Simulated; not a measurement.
# SrMg: a listed cell, distorted in several ways, part 2 of 2

A set of self-consistent runs on SrMg under moves of single atoms, random distortions, further strains and shifts, distortions that keep the symmetry, to map its energy surface near the listed cell.

DFT PBE, scalar-relativistic, plane waves, PAW.

## 5. A change within the space group

The change: strain xx, yy, zz, yz, xz, xy = -1.7, -1.7, -0.2, +0.0, +0.0, +0.0 %.

input.yaml

```yaml
crystal:
  lattice:
    - [2.007790416, 1.1591983372, 5.5132483439]
    - [-2.007790416, 1.1591983372, 5.5132483439]
    - [0.0, -2.3183966744, 5.5132483439]
  atoms:
    - { symbol: Sr, position: [0.5, 0.5, 0.5] }
    - { symbol: Mg, position: [0.0, 0.0, 0.0] }
basis:
  ecutwfc: 420
kpoints:
  mp_grid: { grid: [12, 12, 12] }
hamiltonian:
  xc: pbe
scf:
  occupations: { method: gaussian, width: 0.1 }
output:
  forces: true
  stress: true
  eigenvalues: true
  write_density: true
  write_potential: true
  elf: true
  volumetric_format: npy
```

On the command line:

```sh
dft run input.yaml --threads 1 --pin off --max-ram 1331MiB --backend cpu --events-out ev --progress --plain --runs-dir out
```

Log:

```text
Warning: RAYON_NUM_THREADS=1 ignored (pool sized by the plan → 1); use --threads N
basis.fft_grid_basis auto: the FFT boxes are laid along the combinations [[1, -1, 0], [0, 1, 0], [0, -1, 1]] of the cell's own vectors, 4.016, 5.981 and 4.016 Å long. The dense box has 27×40×27 points. Along the cell's own vectors, as sized, it would have 40×40×40, 2.19 times as many. Of the 12 symmetry operations that the crystal satisfies within crystal.symmetry.tolerance (time reversal apart; of a slab, those that keep its plane) the dense box along the cell's own vectors carries 12, and the one as laid loses 8 of those. basis.fft_grid_basis: typed keeps the cell's own vectors: state it where this run's energies or levels are differenced outside the engine with another run's, or held beside a run that keeps those vectors. Those combinations have planes normal to reciprocal vector 3, as the cell's own vectors have. Each planar average written beside output.write_density, output.write_potential has a row for each plane of the box: 27. The volumetric files lie along those combinations, not along the cell's own vectors: a cube or XSF file states them, and fields.json those of NumPy files.
Engine: dft, x86_64-unknown-linux-gnu
Pseudopotentials: kind: paw
Pseudopotential: Sr, paw, valence charge 10, recommended cutoff 420 eV (normal), Sr.paw
Pseudopotential: Mg, paw, valence charge 10, recommended cutoff 420 eV (normal), Mg.paw
Functional definition: PBE
  parameter kappa = 0.804
  parameter beta = 0.06672455060314922
  exchange = pbe_x(kappa = kappa, mu = beta*pi^2/3)
  correlation = pbe_c(beta = beta)
Crystal: 2 atoms, lattice volume = 76.990 Å³
Basis set: ecut = 420 eV, 1501 PW (Γ), FFT grids on a1−a2, a2, −a2+a3, exchange–correlation on 54×80×54 points (8 copies of the dense FFT grid, shifted against one another)
Bands: 14, of which v1, the nominal top of the filled ones, is band 10 counted from 1 (9 counted from 0)
Symmetry: 12 space group operations
Space group: R-3m (ITA 166), of the structure as read, at distance tolerance 4.3e-5 Å
k-points: 189 of 1728
Non-local potential: Sr, projectors of the file, l = 0: 3, l = 1: 2, l = 2: 2
Non-local potential: Mg, projectors of the file, l = 0: 3, l = 1: 2, l = 2: 1
PAW form: soft (Blöchl's): semilocal exchange-correlation on the pseudo side does not see the compensation charge
PAW one-centre angular grid: Sr, 110 points (default); XC on 64 Gauss nodes
PAW one-centre angular grid: Mg, 110 points (default); XC on 64 Gauss nodes
Initial density: superposition of atomic densities (neutral atoms: chi_scale 0, normalization atom), corrected by the library's trained network
Initial wavefunctions: pseudopotential atomic-orbital guess
Functional: x = pbe(κ = 0.804, μ = 0.2195149727645171), c = pbe(β = 0.06672455060314922)
SCF iter   1: F=—  HF=-5467.773127 eV  |F-HF|=—  |Δ(HF+E_count)|=         —  Δρ=1.01e-3  dr2=2.51e-3  ethr=1.77e-3  ⟨swp⟩=7.6  Hψ=17773  notcnv=0
preconditioner: auto → Kerker (q_TF=auto, 2.179 Å⁻¹)  [metal: Δε(μ)=0.018 eV  Ē_g=3.623 eV  σ=0.100 eV  W_gap=0.10  n_scr=14 (ndim 8)  ℏωp=8.5 eV  f_vac=0.000  D(μ)=2.26/eV (n_scr^D=16)]
SCF iter   2: F=—  HF=-5467.773430 eV  |F-HF|=—  |Δ(HF+E_count)|=   3.02e-4  Δρ=6.02e-4  dr2=9.74e-4  ethr=1.26e-5  ⟨swp⟩=2.0  Hψ=5514  notcnv=0
SCF iter   3: F=—  HF=-5467.773404 eV  |F-HF|=—  |Δ(HF+E_count)|=   2.61e-5  Δρ=2.59e-4  dr2=8.06e-5  ethr=4.87e-6  ⟨swp⟩=2.1  Hψ=3146  notcnv=0
SCF iter   4: F=—  HF=-5467.773370 eV  |F-HF|=—  |Δ(HF+E_count)|=   3.34e-5  Δρ=1.08e-4  dr2=8.04e-6  ethr=4.03e-7  ⟨swp⟩=2.5  Hψ=4447  notcnv=0
SCF iter   5: F=—  HF=-5467.773370 eV  |F-HF|=—  |Δ(HF+E_count)|=   2.47e-7  Δρ=3.92e-5  dr2=7.95e-7  ethr=4.02e-8  ⟨swp⟩=2.0  Hψ=4548  notcnv=0
SCF iter   6: F=—  HF=-5467.773370 eV  |F-HF|=—  |Δ(HF+E_count)|=   2.63e-7  Δρ=1.27e-5  dr2=1.16e-7  ethr=3.97e-9  ⟨swp⟩=2.0  Hψ=3902  notcnv=0
SCF iter   7: F=-5467.773370 eV  HF=-5467.773370 eV  |F-HF|=8.33e-9  |Δ(HF+E_count)|=   2.08e-8  Δρ=3.84e-6  dr2=1.06e-8  ethr=5.00e-10  ⟨swp⟩=10.5  Hψ=20409  notcnv=0
SCF 1 converged in 7 iterations: F = -5467.773370 eV  dr2 = 1.06e-8
SCF converged after 7 iterations
Free energy (F): -5467.773370 eV
Harris-Foulkes:  -5467.773370 eV  (|F-HF|=8.33e-9)
Internal energy: -5467.762025 eV  (E = F + TS)
E sigma→0 (E₀):  -5467.767697 eV
Entropy (-TS):   -0.011345 eV (-5.673 meV/atom)
Fermi energy:    5.061850 eV
--- Per-component energies (eV) ---
  E_band       = -495.539923
  E_kinetic    = 317.125604
  E_local      = -2491.753334  (includes V_loc(G=0)·N_el)
  E_nonlocal   = 298.900130
  E_hartree    = 823.072843
  E_xc         = -199.624160
  E_vxc        = -195.902425  (∫ρ·V_xc dr)
  E_paw        = -2987.750804  (= ΣΔE_a)
  E_vpaw       = -70.056714  (= ΣTr[D̂ρ^β])
  E_aug_tail   = -0.000005  (compensation charges beyond the density's cutoff)
  E_ewald      = -1227.732299
  E_smearing   = -0.011345  (= −TS)
  E_closure    = 0.000000  (closes the sum)
  Σ components = -5467.773370   (vs F -5467.773370, Δ=0.00e0)
--- Forces (eV/Å), atoms counted from 1 ---
  atom   1  Sr    -0.00000000     0.00000000     0.00000000
  atom   2  Mg    -0.00000000    -0.00000000     0.00000000
  max |Σ_I F_I| component: 2.63e-31 eV/Å
--- Stress (GPa, compression-positive) ---
        0.385166      -0.000000       0.000000
       -0.000000       0.385166       0.000000
        0.000000       0.000000       1.058563
  P = ⅓ Tr σ = 0.6096 GPa (6.096 kbar)
--- Band table (eV; the first three rows and the last of 189) ---
  k-point 0: bands = ["-71.1001", "-37.8613", "-37.8613", "-37.8484", "-30.9670", "-12.9936", "-12.8534", "-12.8534", "0.4006", "4.7570", "5.6336", "7.9069", "7.9069", "9.2561"]
  k-point 1: bands = ["-71.1001", "-37.8614", "-37.8613", "-37.8483", "-30.9655", "-12.9908", "-12.8732", "-12.8579", "0.5047", "4.8256", "5.6513", "7.6838", "8.0207", "9.0919"]
  k-point 2: bands = ["-71.1001", "-37.8616", "-37.8614", "-37.8483", "-30.9615", "-12.9830", "-12.9269", "-12.8701", "0.8104", "4.9595", "5.7717", "7.1462", "8.3564", "8.6974"]
  k-point 188: bands = ["-71.1001", "-37.8613", "-37.8613", "-37.8484", "-30.9669", "-13.0027", "-12.8536", "-12.8536", "1.5036", "2.2380", "7.2623", "7.7963", "7.7963", "9.4702"]
```

Wall time 22 s (1 thread of an x86-64 CPU, shared host); peak memory 0.46 GiB.

The maps below are laid out on this run's own conventional cell (a, b, c = 4.016, 4.016, 16.540 Å).

Density in a lattice plane of the grid's cell (edges 4.02 and 16.54 Å, at 0.000 of the third edge), which holds Sr and Mg.

Values in e/Å³, 12 rows by 6 columns:
```
 0.10  0.08  0.06  0.05  0.06  0.08
 0.05  0.05  0.12  0.25  0.12  0.05
 0.04  0.05  0.06  0.07  0.06  0.05
 0.04  0.05  0.07  0.08  0.07  0.05
 0.10  0.07  0.06  0.06  0.06  0.07
 1.11  2.01  0.13  0.05  0.13  2.01
 0.10  0.07  0.06  0.06  0.06  0.07
 0.04  0.05  0.07  0.08  0.07  0.05
 0.04  0.05  0.06  0.07  0.06  0.05
 0.05  0.05  0.12  0.25  0.12  0.05
 0.10  0.08  0.06  0.05  0.06  0.08
31.42  1.18  0.07  0.05  0.07  1.18
```
Columns run along the first of these edges and rows up along the second, over one cell in 6 and 12 even steps from the bottom left corner. Atoms in the plane (fractional): Sr at (0.00, 0.50), Mg at (0.00, 0.00).

ELF in the same plane.

Ten even steps from '0' (0.00) to '9' (0.84):
```
116461
972027
621312
411201
443334
456465
345254
015751
961416
091219
961416
015751
345254
456465
443334
410211
621312
972027
116461
234543
```
Columns run along the first of these edges and rows up along the second, over one cell in 6 and 20 even steps from the bottom left corner. Atoms in the plane (fractional): Sr at (0.00, 0.50), Mg at (0.00, 0.00).

Both are smooth fields of the valence electrons: close to the nuclei they are not physical.

Outside the cores ELF peaks at 0.82 beside Mg, off the lines to its neighbours, 1.6 Å from Mg.

## 6. Random moves and strain, cell strained

What differs from the listed cell: strain xx, yy, zz, yz, xz, xy = -1.3, -1.0, -0.6, +0.3, +1.0, +0.1 %; atoms moved by 0.10 Å root mean square, at most 0.10 Å.

input.yaml

```yaml
crystal:
  lattice:
    - [2.0711726107, 1.1865881761, 5.5153378785]
    - [-1.9579658193, 1.1818103479, 5.4745017402]
    - [0.0524656751, -2.3178684217, 5.4841334437]
  atoms:
    - { symbol: Sr, position: [0.5197672801, 0.4784509346, 0.4924796965] }
    - { symbol: Mg, position: [-0.0197672801, 0.0215490654, 0.0075203035] }
basis:
  ecutwfc: 420
kpoints:
  mp_grid: { grid: [12, 12, 12] }
hamiltonian:
  xc: pbe
scf:
  occupations: { method: gaussian, width: 0.1 }
output:
  forces: true
  stress: true
  eigenvalues: true
```

On the command line:

```sh
dft run input.yaml --threads 1 --pin off --max-ram 1331MiB --backend cpu --events-out ev --progress --plain --runs-dir out
```

Log:

```text
Warning: RAYON_NUM_THREADS=1 ignored (pool sized by the plan → 1); use --threads N
basis.fft_grid_basis auto: the FFT boxes are laid along the combinations [[1, -1, 0], [0, 1, -1], [0, 1, 0]] of the cell's own vectors, 4.029, 4.036 and 5.933 Å long. The dense box has 27×27×40 points. Along the cell's own vectors, as sized, it would have 45×40×40, 2.47 times as many. basis.fft_grid_basis: typed keeps the cell's own vectors: state it where this run's energies or levels are differenced outside the engine with another run's, or held beside a run that keeps those vectors.
[... 9 set-up lines as earlier in the session ...]
Crystal: 2 atoms, lattice volume = 77.476 Å³
Basis set: ecut = 420 eV, 1505 PW (Γ), FFT grids on a1−a2, a2−a3, a2, exchange–correlation on 54×54×80 points (8 copies of the dense FFT grid, shifted against one another)
Bands: 14, of which v1, the nominal top of the filled ones, is band 10 counted from 1 (9 counted from 0)
Symmetry: 1 space group operations
Space group: P1 (ITA 1), of the structure as read, at distance tolerance 4.3e-5 Å
k-points: 868 of 1728 (time reversal used)
[... 8 set-up lines as earlier in the session ...]
SCF iter   1: F=—  HF=-5467.744296 eV  |F-HF|=—  |Δ(HF+E_count)|=         —  Δρ=1.04e-3  dr2=2.71e-3  ethr=1.77e-3  ⟨swp⟩=7.7  Hψ=82398  notcnv=0
preconditioner: auto → Kerker (q_TF=auto, 2.177 Å⁻¹)  [metal: Δε(μ)=0.002 eV  Ē_g=3.611 eV  σ=0.100 eV  W_gap=0.01  n_scr=14 (ndim 8)  ℏωp=8.4 eV  f_vac=0.000  D(μ)=2.25/eV (n_scr^D=16)]
SCF iter   2: F=—  HF=-5467.744526 eV  |F-HF|=—  |Δ(HF+E_count)|=   2.31e-4  Δρ=6.27e-4  dr2=1.09e-3  ethr=1.35e-5  ⟨swp⟩=2.0  Hψ=25238  notcnv=0
SCF iter   3: F=—  HF=-5467.744477 eV  |F-HF|=—  |Δ(HF+E_count)|=   4.95e-5  Δρ=2.66e-4  dr2=8.56e-5  ethr=5.43e-6  ⟨swp⟩=2.0  Hψ=14332  notcnv=0
SCF iter   4: F=—  HF=-5467.744463 eV  |F-HF|=—  |Δ(HF+E_count)|=   1.38e-5  Δρ=1.13e-4  dr2=9.21e-6  ethr=4.28e-7  ⟨swp⟩=2.1  Hψ=20146  notcnv=0
SCF iter   5: F=—  HF=-5467.744462 eV  |F-HF|=—  |Δ(HF+E_count)|=   5.45e-7  Δρ=3.45e-5  dr2=6.46e-7  ethr=4.61e-8  ⟨swp⟩=2.0  Hψ=20644  notcnv=0
SCF iter   6: F=—  HF=-5467.744462 eV  |F-HF|=—  |Δ(HF+E_count)|=   1.34e-7  Δρ=1.16e-5  dr2=1.18e-7  ethr=5.00e-10  ⟨swp⟩=7.0  Hψ=65811  notcnv=0
SCF iter   7: F=-5467.744462 eV  HF=-5467.744462 eV  |F-HF|=1.18e-8  |Δ(HF+E_count)|=   8.82e-9  Δρ=4.29e-6  dr2=1.58e-8  ethr=5.00e-10  ⟨swp⟩=5.0  Hψ=40691  notcnv=0
SCF 1 converged in 7 iterations: F = -5467.744462 eV  dr2 = 1.58e-8
SCF converged after 7 iterations
Free energy (F): -5467.744462 eV
Harris-Foulkes:  -5467.744462 eV  (|F-HF|=1.18e-8)
Internal energy: -5467.733184 eV  (E = F + TS)
E sigma→0 (E₀):  -5467.738823 eV
Entropy (-TS):   -0.011278 eV (-5.639 meV/atom)
Fermi energy:    5.016963 eV
--- Per-component energies (eV) ---
  E_band       = -496.640193
  E_kinetic    = 317.096416
  E_local      = -2499.299489  (includes V_loc(G=0)·N_el)
  E_nonlocal   = 298.920732
  E_hartree    = 826.280447
  E_xc         = -199.599684
  E_vxc        = -195.869334  (∫ρ·V_xc dr)
  E_paw        = -2987.747835  (= ΣΔE_a)
  E_vpaw       = -70.050650  (= ΣTr[D̂ρ^β])
  E_aug_tail   = -0.000004  (compensation charges beyond the density's cutoff)
  E_ewald      = -1223.383767
  E_smearing   = -0.011278  (= −TS)
  E_closure    = 0.000000  (closes the sum)
  Σ components = -5467.744462   (vs F -5467.744462, Δ=0.00e0)
--- Forces (eV/Å), atoms counted from 1 ---
  atom   1  Sr    -0.17037842    -0.05029248     0.24925644
  atom   2  Mg     0.17037987     0.05029245    -0.24927784
  max |Σ_I F_I| component: 2.14e-5 eV/Å
--- Stress (GPa, compression-positive) ---
        0.386645       0.252528      -0.445826
        0.252528       0.252532      -0.268251
       -0.445826      -0.268251       1.322285
  P = ⅓ Tr σ = 0.6538 GPa (6.538 kbar)
--- Band table (eV; the first three rows and the last of 868) ---
  k-point 0: bands = ["-71.1544", "-37.9181", "-37.9133", "-37.9027", "-31.0272", "-13.0574", "-12.9183", "-12.9171", "0.3697", "4.7442", "5.6400", "7.8159", "7.8630", "9.1204"]
  k-point 1: bands = ["-71.1544", "-37.9181", "-37.9133", "-37.9027", "-31.0259", "-13.0547", "-12.9362", "-12.9222", "0.4726", "4.8086", "5.6563", "7.5983", "7.9732", "8.9364"]
  k-point 2: bands = ["-71.1544", "-37.9183", "-37.9135", "-37.9027", "-31.0222", "-13.0475", "-12.9868", "-12.9337", "0.7750", "4.9332", "5.7706", "7.0679", "8.2963", "8.5195"]
  k-point 867: bands = ["-71.1544", "-37.9181", "-37.9133", "-37.9027", "-31.0271", "-13.0666", "-12.9185", "-12.9174", "1.4781", "2.2216", "7.2477", "7.6988", "7.7440", "9.3068"]
```

Run time: 2.3 min. Hardware: 1 thread of an x86-64 CPU, shared host; peak memory 1.2 GiB.

Sizes of the forces (eV/Å): Sr1 0.31, Mg2 0.31.

## 7. A single atom displaced

The change: atom 2 (Mg) moved by 0.04 Å.

input.yaml

```yaml
crystal:
  lattice:
    - [2.0418069193, 1.1788377745, 5.5224155537]
    - [-2.0418069193, 1.1788377745, 5.5224155537]
    - [0.0, -2.357675549, 5.5224155537]
  atoms:
    - { symbol: Sr, position: [0.5, 0.5, 0.5] }
    - { symbol: Mg, position: [-0.0050456902, 0.0117482582, -0.0083721272] }
basis:
  ecutwfc: 420
kpoints:
  mp_grid: { grid: [12, 12, 12] }
hamiltonian:
  xc: pbe
scf:
  occupations: { method: gaussian, width: 0.1 }
output:
  forces: true
  stress: true
  eigenvalues: true
```

On the command line:

```sh
dft run input.yaml --threads 1 --pin off --max-ram 1331MiB --backend cpu --events-out ev --progress --plain --runs-dir out
```

Log:

```text
Warning: RAYON_NUM_THREADS=1 ignored (pool sized by the plan → 1); use --threads N
basis.fft_grid_basis auto: the FFT boxes are laid along the combinations [[1, 0, -1], [0, 1, -1], [0, 0, 1]] of the cell's own vectors, 4.084, 4.084 and 6.005 Å long. The dense box has 30×30×45 points. Along the cell's own vectors, as sized, it would have 45×45×45, 2.25 times as many. basis.fft_grid_basis: typed keeps the cell's own vectors: state it where this run's energies or levels are differenced outside the engine with another run's, or held beside a run that keeps those vectors.
[... 9 set-up lines as earlier in the session ...]
Crystal: 2 atoms, lattice volume = 79.753 Å³
Basis set: ecut = 420 eV, 1519 PW (Γ), FFT grids on a1−a3, a2−a3, a3, exchange–correlation on 60×60×90 points (8 copies of the dense FFT grid, shifted against one another)
Bands: 14, of which v1, the nominal top of the filled ones, is band 10 counted from 1 (9 counted from 0)
[... 2 set-up lines as earlier in the session ...]
k-points: 868 of 1728 (time reversal used)
[... 8 set-up lines as earlier in the session ...]
SCF iter   1: F=—  HF=-5467.774595 eV  |F-HF|=—  |Δ(HF+E_count)|=         —  Δρ=9.29e-4  dr2=1.91e-3  ethr=1.77e-3  ⟨swp⟩=7.8  Hψ=82431  notcnv=0
preconditioner: auto → Kerker (q_TF=auto, 2.167 Å⁻¹)  [metal: Δε(μ)=0.000 eV  Ē_g=3.570 eV  σ=0.100 eV  W_gap=0.00  n_scr=14 (ndim 8)  ℏωp=8.3 eV  f_vac=0.000  D(μ)=2.22/eV (n_scr^D=14)]
SCF iter   2: F=—  HF=-5467.774945 eV  |F-HF|=—  |Δ(HF+E_count)|=   3.51e-4  Δρ=5.64e-4  dr2=7.68e-4  ethr=9.53e-6  ⟨swp⟩=2.0  Hψ=25732  notcnv=0
SCF iter   3: F=—  HF=-5467.774968 eV  |F-HF|=—  |Δ(HF+E_count)|=   2.25e-5  Δρ=2.55e-4  dr2=7.09e-5  ethr=3.84e-6  ⟨swp⟩=2.3  Hψ=16180  notcnv=0
SCF iter   4: F=—  HF=-5467.774949 eV  |F-HF|=—  |Δ(HF+E_count)|=   1.92e-5  Δρ=1.05e-4  dr2=7.40e-6  ethr=3.54e-7  ⟨swp⟩=2.1  Hψ=19825  notcnv=0
SCF iter   5: F=—  HF=-5467.774948 eV  |F-HF|=—  |Δ(HF+E_count)|=   2.21e-7  Δρ=2.59e-5  dr2=5.24e-7  ethr=3.70e-8  ⟨swp⟩=2.0  Hψ=20874  notcnv=0
```

It took 97 s on 1 thread of an x86-64 CPU, shared host.

Time ran out before the run ended; nothing from it is used below.

## 8. A distortion that keeps the symmetry

The change: strain xx, yy, zz, yz, xz, xy = +3.2, +3.2, -5.8, +0.0, +0.0, +0.0 %.

input.yaml

```yaml
crystal:
  lattice:
    - [2.1067159613, 1.2163130274, 5.2009557443]
    - [-2.1067159613, 1.2163130274, 5.2009557443]
    - [0.0, -2.4326260547, 5.2009557443]
  atoms:
    - { symbol: Sr, position: [0.5, 0.5, 0.5] }
    - { symbol: Mg, position: [0.0, 0.0, 0.0] }
basis:
  ecutwfc: 420
kpoints:
  mp_grid: { grid: [12, 12, 12] }
hamiltonian:
  xc: pbe
scf:
  occupations: { method: gaussian, width: 0.1 }
output:
  forces: true
  stress: true
  eigenvalues: true
  populations: true
```

On the command line:

```sh
dft run input.yaml --threads 1 --pin off --max-ram 1331MiB --backend cpu --events-out ev --progress --plain --runs-dir out
```

Log:

```text
Warning: RAYON_NUM_THREADS=1 ignored (pool sized by the plan → 1); use --threads N
[... 9 set-up lines as earlier in the session ...]
Crystal: 2 atoms, lattice volume = 79.962 Å³
Basis set: ecut = 420 eV, 1535 PW (Γ), exchange–correlation on 80×80×80 points (8 copies of the dense FFT grid, shifted against one another)
Bands: 14, of which v1, the nominal top of the filled ones, is band 10 counted from 1 (9 counted from 0)
[... 2 set-up lines as earlier in the session ...]
k-points: 189 of 1728
[... 8 set-up lines as earlier in the session ...]
SCF iter   1: F=—  HF=-5467.738080 eV  |F-HF|=—  |Δ(HF+E_count)|=         —  Δρ=8.90e-4  dr2=1.68e-3  ethr=1.77e-3  ⟨swp⟩=7.6  Hψ=17893  notcnv=0
preconditioner: auto → Kerker (q_TF=auto, 2.166 Å⁻¹)  [metal: Δε(μ)=0.009 eV  Ē_g=3.589 eV  σ=0.100 eV  W_gap=0.05  n_scr=14 (ndim 8)  ℏωp=8.3 eV  f_vac=0.000  D(μ)=2.19/eV (n_scr^D=14)]
SCF iter   2: F=—  HF=-5467.738437 eV  |F-HF|=—  |Δ(HF+E_count)|=   3.56e-4  Δρ=5.64e-4  dr2=7.70e-4  ethr=8.42e-6  ⟨swp⟩=2.1  Hψ=5748  notcnv=0
SCF iter   3: F=—  HF=-5467.738424 eV  |F-HF|=—  |Δ(HF+E_count)|=   1.25e-5  Δρ=2.71e-4  dr2=6.61e-5  ethr=3.85e-6  ⟨swp⟩=2.7  Hψ=3776  notcnv=0
SCF iter   4: F=—  HF=-5467.738395 eV  |F-HF|=—  |Δ(HF+E_count)|=   2.89e-5  Δρ=1.20e-4  dr2=7.13e-6  ethr=3.30e-7  ⟨swp⟩=2.1  Hψ=4421  notcnv=0
SCF iter   5: F=—  HF=-5467.738395 eV  |F-HF|=—  |Δ(HF+E_count)|=   4.22e-7  Δρ=2.41e-5  dr2=4.91e-7  ethr=3.56e-8  ⟨swp⟩=2.0  Hψ=4477  notcnv=0
SCF iter   6: F=-5467.738395 eV  HF=-5467.738395 eV  |F-HF|=1.24e-8  |Δ(HF+E_count)|=   1.73e-8  Δρ=6.33e-6  dr2=5.14e-8  ethr=5.00e-10  ⟨swp⟩=7.1  Hψ=14357  notcnv=0
SCF 1 converged in 6 iterations: F = -5467.738395 eV  dr2 = 5.14e-8
SCF converged after 6 iterations
Free energy (F): -5467.738395 eV
Harris-Foulkes:  -5467.738395 eV  (|F-HF|=1.24e-8)
Internal energy: -5467.727266 eV  (E = F + TS)
E sigma→0 (E₀):  -5467.732830 eV
Entropy (-TS):   -0.011129 eV (-5.565 meV/atom)
Fermi energy:    4.790845 eV
--- Per-component energies (eV) ---
  E_band       = -501.871627
  E_kinetic    = 316.714089
  E_local      = -2525.405406  (includes V_loc(G=0)·N_el)
  E_nonlocal   = 298.911405
  E_hartree    = 836.749397
  E_xc         = -199.408382
  E_vxc        = -195.606203  (∫ρ·V_xc dr)
  E_paw        = -2987.704569  (= ΣΔE_a)
  E_vpaw       = -69.989145  (= ΣTr[D̂ρ^β])
  E_aug_tail   = -0.000004  (compensation charges beyond the density's cutoff)
  E_ewald      = -1207.583796
  E_smearing   = -0.011129  (= −TS)
  E_closure    = 0.000000  (closes the sum)
  Σ components = -5467.738395   (vs F -5467.738395, Δ=0.00e0)
--- Forces (eV/Å), atoms counted from 1 ---
  atom   1  Sr     0.00000000     0.00000000     0.00000000
  atom   2  Mg     0.00000000     0.00000000     0.00000000
  max |Σ_I F_I| component: 0.00e0 eV/Å
--- Stress (GPa, compression-positive) ---
       -0.093882       0.000000      -0.000000
        0.000000      -0.093882       0.000000
        0.000000       0.000000       1.515625
  P = ⅓ Tr σ = 0.4426 GPa (4.426 kbar)
--- Band table (eV; the first three rows and the last of 189) ---
  k-point 0: bands = ["-71.3909", "-38.1522", "-38.1522", "-38.1413", "-31.3300", "-13.3586", "-13.2488", "-13.2488", "0.2105", "4.9494", "5.9057", "7.4625", "7.4625", "8.4747"]
  k-point 1: bands = ["-71.3909", "-38.1522", "-38.1522", "-38.1413", "-31.3292", "-13.3571", "-13.2612", "-13.2516", "0.3056", "4.9954", "5.8864", "7.2650", "7.5614", "8.2950"]
  k-point 2: bands = ["-71.3909", "-38.1523", "-38.1522", "-38.1413", "-31.3271", "-13.3528", "-13.2947", "-13.2594", "0.5860", "5.0625", "5.9209", "6.7379", "7.8526", "7.9213"]
  k-point 188: bands = ["-71.3909", "-38.1522", "-38.1522", "-38.1413", "-31.3297", "-13.3717", "-13.2493", "-13.2493", "1.4735", "2.1697", "7.2169", "7.2169", "7.5165", "8.8273"]
--- Löwdin populations: 2 sites ---
  site symbol       q [e]
     0     Sr      9.3863
     1     Mg      9.6375
  spilling = 0.048809 (of n_electrons = 20.000000)
```

It took 23 s on 1 thread of an x86-64 CPU, shared host.

The SCF converged, but the job hit its time limit in the analysis after it, so its record is incomplete and it isn't used below.

## 9. Results

What follows sums up all 2 parts.

| step | case | energy (meV/atom) | pressure (GPa) | largest force (eV/Å) | gap on the mesh (eV) |
| --- | --- | --- | --- | --- | --- |
| 2 | a distortion that keeps the symmetry | +0.0 | 0.4 | 0.00 | 0.00 |
| 4 | a change within the space group | +19.9 | 1.2 | 0.00 | 0.00 |
| 5 | a change within the space group | +1.2 | 0.6 | 0.00 | 0.00 |
| 6 | random moves and strain, cell strained | +15.7 | 0.7 | 0.31 | 0.00 |
| 7 | a single atom displaced | timeout |  |  |  |
| 8 | a distortion that keeps the symmetry | timeout |  |  |  |

Energies are counted from step 2, with the smearing taken to zero. A gap of 0.00 means none on the mesh at this level.

**Reading.** Among the distorted cells of the listed formula and level the largest force, 0.31 eV/Å, comes in step 6, shared by 2 atoms. The distorted cells of the listed formula and level show no gap on the mesh.
